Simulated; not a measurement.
**C2H6ClY: a spread of methods and bases**

Aim: run C2H6ClY under a spread of inputs, and see what each costs and gives.

Method: the settings change from run to run; program: unnamed code, Gaussian basis.

## 1. The molecule

The structure was relaxed beforehand with PBE0-D4 in a triple-zeta def2 set. Y takes a core potential in def2 sets; no spin-orbit term is included.

SMILES `[CH3][Y]([CH3])[Cl]`, 10 atoms, charge 0, spin multiplicity 1.

Atoms are counted from 1 here; the program's logs count them from 0.

Bond lengths: C1–Y2 2.327 Å, C1–H5 1.099 Å, C1–H6 1.097 Å, C1–H7 1.099 Å, Y2–C3 2.327 Å, Y2–Cl4 2.464 Å, C3–H8 1.099 Å, C3–H9 1.100 Å, C3–H10 1.097 Å. Angles: Y2–C1–H5 112.6°, Y2–C1–H6 114.9°, Y2–C1–H7 109.6°, H5–C1–H6 107.1°, H5–C1–H7 105.8°, H6–C1–H7 106.3°, C1–Y2–C3 109.0°, C1–Y2–Cl4 116.3°, C3–Y2–Cl4 116.5°, Y2–C3–H8 109.5°, Y2–C3–H9 112.9°, Y2–C3–H10 114.7°, H8–C3–H9 105.7°, H8–C3–H10 106.6°, H9–C3–H10 107.0°.

Geometry (Å):

```
C     0.37942    1.82565   -0.47395
Y     0.40526    0.01176    0.98326
C    -0.20133   -1.90652   -0.18538
Cl   -0.67695    0.35521    3.17027
H     1.06384    1.69381   -1.32421
H     0.61884    2.79226   -0.01363
H    -0.62342    1.93306   -0.91152
H    -1.06311   -1.68514   -0.83116
H     0.59052   -2.26521   -0.85906
H    -0.49306   -2.75487    0.44537
```

## 2. RPA/def2-mTZVP

This run has charge +1, multiplicity 2, restricted open-shell orbitals, coordinates scaled by 0.96.

Input file in.yaml:

```yaml
crystal:
  periodic: [false, false, false]
  atoms:
    - {symbol: C, position_ang: [0.364244, 1.752621, -0.454993]}
    - {symbol: Y, position_ang: [0.389046, 0.011292, 0.943927]}
    - {symbol: C, position_ang: [-0.193274, -1.830256, -0.177966]}
    - {symbol: Cl, position_ang: [-0.649872, 0.341001, 3.043457]}
    - {symbol: H, position_ang: [1.021282, 1.626054, -1.271242]}
    - {symbol: H, position_ang: [0.594085, 2.680566, -0.013083]}
    - {symbol: H, position_ang: [-0.598479, 1.855737, -0.875055]}
    - {symbol: H, position_ang: [-1.020589, -1.617733, -0.797917]}
    - {symbol: H, position_ang: [0.566895, -2.174601, -0.824694]}
    - {symbol: H, position_ang: [-0.473338, -2.644672, 0.427557]}
basis:
  gaussian: {orbitals: def2-mTZVP}
total_charge: 1
magnetization: {spin_polarized: false, initial_magnetization: 1}
hamiltonian: {xc: {name: HF}}
correlation: {method: rpa}
```

The run is started by

```
$ dft run in.yaml --threads 4 --pin off --events-out ev --progress --plain --max-ram 10444MiB
```

Log:

```text
Functional definition: HF
  name "HF"
  cite "Fock, Z. Phys. 61, 126 (1930) doi:10.1007/BF01340294"
  parent pbe
  exchange = exact_x
  correlation = 0
1147 factors; integrals over basis functions are off by at most 1.0e-3 eV
mean field evaluation 1: about -15678.3775 eV, gradient 4.6e1 eV
mean field evaluation 2: about -15678.3875 eV, gradient 4.6e1 eV
mean field evaluation 4: about -15683.8055 eV, gradient 2.4e0 eV
mean field evaluation 8: about -15683.8494 eV, gradient 2.8e-1 eV
mean field evaluation 16: about -15684.5925 eV, gradient 2.7e-2 eV
mean field evaluation 32: about -15684.5651 eV, gradient 1.2e0 eV
mean field evaluation 64: about -15683.8471 eV, gradient 4.6e-5 eV
mean field -15684.59247601 eV, -576.3981420947 hartree, gradient 4.3e-6 eV, S^2 0.750000; 6 other end points of the search recorded, 0 dependent functions left out
mean field evaluation 96: about -15684.6669 eV, gradient 3.7e-2 eV
7 core orbitals not correlated: weight in the atoms' cores, before any rotation towards them, 1.000 or more for the frozen orbitals, at most 0.000 for the correlated occupied ones
reference -15684.59247601 eV, -576.3981420947 hartree; 16, 15 occupied and 88, 89 virtual orbitals, 1147 factors
Total energy: -15703.22580151 eV, -577.0829041768 hartree
```

Run time: 4.2 s. Hardware: 4 threads of Arm Neoverse V2, shared host.

## 3. SVWN5/ANO-RCC-VTZP

This run has charge -1, multiplicity 2, the search for lower states set to light.

Input file in.yaml:

```yaml
crystal:
  periodic: [false, false, false]
  atoms:
    - {symbol: C, position_ang: [0.379421, 1.825647, -0.473951]}
    - {symbol: Y, position_ang: [0.405256, 0.011763, 0.983257]}
    - {symbol: C, position_ang: [-0.201327, -1.906517, -0.185381]}
    - {symbol: Cl, position_ang: [-0.676950, 0.355209, 3.170267]}
    - {symbol: H, position_ang: [1.063835, 1.693807, -1.324210]}
    - {symbol: H, position_ang: [0.618839, 2.792256, -0.013628]}
    - {symbol: H, position_ang: [-0.623416, 1.933060, -0.911516]}
    - {symbol: H, position_ang: [-1.063114, -1.685138, -0.831164]}
    - {symbol: H, position_ang: [0.590516, -2.265209, -0.859056]}
    - {symbol: H, position_ang: [-0.493061, -2.754867, 0.445372]}
basis:
  gaussian: {orbitals: ANO-RCC-VTZP}
total_charge: -1
magnetization: {spin_polarized: true, initial_magnetization: 1}
hamiltonian: {xc: {name: SVWN5}}
scf: {lower_state_search: light}
```

Launched as before.

Log:

```text
Functional definition: SVWN5
  name "SVWN5"
  cite "Dirac, Proc. Camb. Phil. Soc. 26, 376 (1930) doi:10.1017/S0305004100016108"
  cite "Slater, Phys. Rev. 81, 385 (1951) doi:10.1103/PhysRev.81.385"
  cite "Vosko, Wilk & Nusair, Can. J. Phys. 58, 1200 (1980) doi:10.1139/p80-159"
  exchange = slater_x
  correlation = vwn5_c
1690 factors; their error is unknown
mean field evaluation 1: about -106653.7971 eV, gradient 5.8e1 eV
mean field evaluation 2: about -106566.3021 eV, gradient 1.1e2 eV
mean field evaluation 4: about -106667.7836 eV, gradient 1.8e1 eV
mean field evaluation 8: about -106669.6825 eV, gradient 1.5e-1 eV
mean field evaluation 16: about -106669.6191 eV, gradient 4.2e-3 eV
mean field -106669.61910408 eV, -3920.0361988101 hartree, gradient 7.9e-6 eV, S^2 0.750539; 0 other end points of the search recorded, 0 dependent functions left out
reference -106669.61916714 eV, -3920.0362011277 hartree; 38, 37 occupied and 208, 209 virtual orbitals, 1690 factors
Total energy: -106669.61916714 eV, -3920.0362011277 hartree
Relativity: scalar
```

It took 6.5 s on 4 threads of Arm Neoverse V2, shared host; peak memory 0.82 GiB.

⟨S²⟩ 0.751.

## 4. CAM-B3LYP/x2c-TZVPPall

Set apart from the defaults: charge -1, multiplicity 2, D3(BJ) dispersion, the search for lower states set to light.

Changes to in.yaml since step 3:

```diff
@@ -14,6 +14,7 @@
 basis:
-  gaussian: {orbitals: ANO-RCC-VTZP}
+  gaussian: {orbitals: x2c-TZVPPall}
 total_charge: -1
 magnetization: {spin_polarized: true, initial_magnetization: 1}
-hamiltonian: {xc: {name: SVWN5}}
+hamiltonian: {xc: {name: CAM-B3LYP}, dispersion: d3bj}
 scf: {lower_state_search: light}
+output: {forces: true}
```

Same command.

Log, cut to the lines that bear on the results:

```text
Functional definition: CAM-B3LYP
  name "CAM-B3LYP"
  cite "Yanai, Tew & Handy, Chem. Phys. Lett. 393, 51 (2004) doi:10.1016/j.cplett.2004.06.011"
  cite "Iikura, Tsuneda, Yanai & Hirao, J. Chem. Phys. 115, 3540 (2001) doi:10.1063/1.1383587"
  cite "Becke, Phys. Rev. A 38, 3098 (1988) doi:10.1103/PhysRevA.38.3098"
  cite "Lee, Yang & Parr, Phys. Rev. B 37, 785 (1988) doi:10.1103/PhysRevB.37.785"
  cite "Vosko, Wilk & Nusair, Can. J. Phys. 58, 1200 (1980) doi:10.1139/p80-159"
[...]
  # Exact exchange under (alpha + beta erf(omega r))/r, Becke's under what is left of 1/r.
[...]
1621 factors; their error is unknown
416 factors; integrals over basis functions are off by at most 1.8e-5 eV
[...]
mean field -106854.74371456 eV, -3926.8394027635 hartree, gradient 4.1e-5 eV, S^2 0.750502; 2 other end points of the search recorded, 0 dependent functions left out
[...]
Relativity: scalar
Atom 0 at     0.379421     1.825647    -0.473951 Å, force    -0.142156     0.512826    -0.480071 eV/Å
Atom 1 at     0.405256     0.011763     0.983257 Å, force     0.888765    -0.138720     0.030077 eV/Å
Atom 2 at    -0.201327    -1.906517    -0.185381 Å, force    -0.267060    -0.510219    -0.421478 eV/Å
Atom 3 at    -0.676950     0.355209     3.170267 Å, force    -0.467362     0.134993     0.764671 eV/Å
Atom 4 at     1.063835     1.693807    -1.324210 Å, force     0.020288    -0.001061     0.079618 eV/Å
Atom 5 at     0.618839     2.792256    -0.013628 Å, force     0.027710    -0.023808    -0.019719 eV/Å
Atom 6 at    -0.623416     1.933060    -0.911516 Å, force    -0.033569     0.040690    -0.018092 eV/Å
Atom 7 at    -1.063114    -1.685138    -0.831164 Å, force    -0.050477    -0.034158    -0.001989 eV/Å
Atom 8 at     0.590516    -2.265209    -0.859056 Å, force     0.013932     0.029401     0.089282 eV/Å
Atom 9 at    -0.493061    -2.754867     0.445372 Å, force     0.009929    -0.009943    -0.022298 eV/Å
Dipole moment:    -0.539404     0.069658    -0.131615 e Å
```

Run time: 16 s. Hardware: 4 threads of Arm Neoverse V2, shared host; peak memory 1.4 GiB.

Largest force 0.906 eV/Å, ⟨S²⟩ 0.751.

## 5. wB97X/def2-TZVPP

Set apart from the defaults: atoms shaken by 0.08 Å.

Input file in.yaml:

```yaml
crystal:
  periodic: [false, false, false]
  atoms:
    - {symbol: C, position_ang: [0.253092, 1.872435, -0.405837]}
    - {symbol: Y, position_ang: [0.372695, -0.082203, 0.901221]}
    - {symbol: C, position_ang: [-0.291746, -1.921778, -0.107024]}
    - {symbol: Cl, position_ang: [-0.739317, 0.343899, 3.127403]}
    - {symbol: H, position_ang: [1.148210, 1.803092, -1.050282]}
    - {symbol: H, position_ang: [0.808312, 2.653337, -0.121736]}
    - {symbol: H, position_ang: [-0.610680, 1.943401, -0.836771]}
    - {symbol: H, position_ang: [-1.089304, -1.622738, -0.841840]}
    - {symbol: H, position_ang: [0.613793, -2.190481, -0.808967]}
    - {symbol: H, position_ang: [-0.599181, -2.709457, 0.454818]}
basis:
  gaussian: {orbitals: def2-TZVPP}
hamiltonian: {xc: {name: wB97X}}
output: {forces: true}
```

Launched as before.

Log, cut to the lines that bear on the results:

```text
Functional definition: wB97X
  name "wB97X"
  cite "Chai & Head-Gordon, J. Chem. Phys. 128, 084106 (2008) doi:10.1063/1.2834918"
  cite "Becke, J. Chem. Phys. 107, 8554 (1997) doi:10.1063/1.475007"
[...]
  # The coefficients of nought are those of the uniform gas.
[...]
      + exact_x_lr(omega)
[...]
      + integral(e_c_pw_opposite_spin*poly(b97_u_opposite, 1, cos1, cos2, cos3, cos4))
1388 factors; their error is unknown
367 factors; integrals over basis functions are off by at most 2.2e-5 eV
[...]
mean field -15738.45021251 eV, -578.3773774052 hartree, gradient 7.0e-5 eV, S^2 0.000000; 0 other end points of the search recorded, 0 dependent functions left out
[...]
reference -15738.45016272 eV, -578.3773755752 hartree; 23, 23 occupied and 221, 221 virtual orbitals, 1388 factors
Total energy: -15738.45016272 eV, -578.3773755752 hartree
Atom 0 at     0.253092     1.872435    -0.405837 Å, force     5.072803    -4.324022     1.713987 eV/Å
Atom 1 at     0.372695    -0.082203     0.901221 Å, force     0.208324     1.778347     1.575095 eV/Å
Atom 2 at    -0.291746    -1.921778    -0.107024 Å, force     1.390941     1.681519    -4.129097 eV/Å
Atom 3 at    -0.739317     0.343899     3.127403 Å, force     0.280884    -0.199338    -0.395786 eV/Å
Atom 4 at     1.148210     1.803092    -1.050282 Å, force    -0.627056    -1.569023    -1.643290 eV/Å
Atom 5 at     0.808312     2.653337    -0.121736 Å, force     0.343754     4.373314     2.650903 eV/Å
Atom 6 at    -0.610680     1.943401    -0.836771 Å, force    -4.770481     1.240917    -2.986101 eV/Å
Atom 7 at    -1.089304    -1.622738    -0.841840 Å, force     0.436841    -0.397931     0.567792 eV/Å
Atom 8 at     0.613793    -2.190481    -0.808967 Å, force    -1.466139     0.076235     1.233727 eV/Å
Atom 9 at    -0.599181    -2.709457     0.454818 Å, force    -0.869871    -2.660019     1.412770 eV/Å
Dipole moment:     0.943650    -0.323929    -0.380287 e Å
```

It took 9 s on 4 threads of Arm Neoverse V2, shared host; peak memory 0.85 GiB.

Largest force 6.882 eV/Å, dipole 5.13 D.

## 6. wB97/def2-TZVPP

Set apart from the defaults: charge -1, multiplicity 2.

Input file in.yaml:

```yaml
crystal:
  periodic: [false, false, false]
  atoms:
    - {symbol: C, position_ang: [0.379421, 1.825647, -0.473951]}
    - {symbol: Y, position_ang: [0.405256, 0.011763, 0.983257]}
    - {symbol: C, position_ang: [-0.201327, -1.906517, -0.185381]}
    - {symbol: Cl, position_ang: [-0.676950, 0.355209, 3.170267]}
    - {symbol: H, position_ang: [1.063835, 1.693807, -1.324210]}
    - {symbol: H, position_ang: [0.618839, 2.792256, -0.013628]}
    - {symbol: H, position_ang: [-0.623416, 1.933060, -0.911516]}
    - {symbol: H, position_ang: [-1.063114, -1.685138, -0.831164]}
    - {symbol: H, position_ang: [0.590516, -2.265209, -0.859056]}
    - {symbol: H, position_ang: [-0.493061, -2.754867, 0.445372]}
basis:
  gaussian: {orbitals: def2-TZVPP}
total_charge: -1
magnetization: {spin_polarized: true, initial_magnetization: 1}
hamiltonian: {xc: {name: wB97}}
output: {forces: true}
```

Same command.

Log, cut to the lines that bear on the results:

```text
Functional definition: wB97
  name "wB97"
  cite "Chai & Head-Gordon, J. Chem. Phys. 128, 084106 (2008) doi:10.1063/1.2834918"
  cite "Becke, J. Chem. Phys. 107, 8554 (1997) doi:10.1063/1.475007"
[...]
  # The coefficients of nought are those of the uniform gas.
[...]
      + integral(e_c_pw_opposite_spin*poly(b97_u_opposite, 1, cos1, cos2, cos3, cos4))
1357 factors; their error is unknown
461 factors; integrals over basis functions are off by at most 8.5e-5 eV
[...]
mean field -15740.61938462 eV, -578.4570930099 hartree, gradient 5.5e-5 eV, S^2 0.751685; 4 other end points of the search recorded, 0 dependent functions left out
[...]
reference -15740.61938043 eV, -578.4570928557 hartree; 24, 23 occupied and 220, 221 virtual orbitals, 1357 factors
Total energy: -15740.61938043 eV, -578.4570928557 hartree
Atom 0 at     0.379421     1.825647    -0.473951 Å, force    -0.191395     0.452938    -0.441467 eV/Å
Atom 1 at     0.405256     0.011763     0.983257 Å, force     1.132731    -0.169117     0.105244 eV/Å
Atom 2 at    -0.201327    -1.906517    -0.185381 Å, force    -0.288988    -0.435835    -0.398820 eV/Å
Atom 3 at    -0.676950     0.355209     3.170267 Å, force    -0.550858     0.148928     0.779694 eV/Å
Atom 4 at     1.063835     1.693807    -1.324210 Å, force     0.048767    -0.002301     0.025976 eV/Å
Atom 5 at     0.618839     2.792256    -0.013628 Å, force     0.038776     0.047317     0.001009 eV/Å
Atom 6 at    -0.623416     1.933060    -0.911516 Å, force    -0.098398     0.075988    -0.070800 eV/Å
Atom 7 at    -1.063114    -1.685138    -0.831164 Å, force    -0.116240    -0.049054    -0.061656 eV/Å
Atom 8 at     0.590516    -2.265209    -0.859056 Å, force     0.042297     0.009308     0.049393 eV/Å
Atom 9 at    -0.493061    -2.754867     0.445372 Å, force    -0.016693    -0.078172     0.011426 eV/Å
Dipole moment:    -0.591537     0.076235    -0.157271 e Å
```

Wall time 17 s (4 threads of Arm Neoverse V2, shared host); peak memory 0.7 GiB.

Largest force 1.150 eV/Å, ⟨S²⟩ 0.752.

(Part 1 of 2 ends here.)
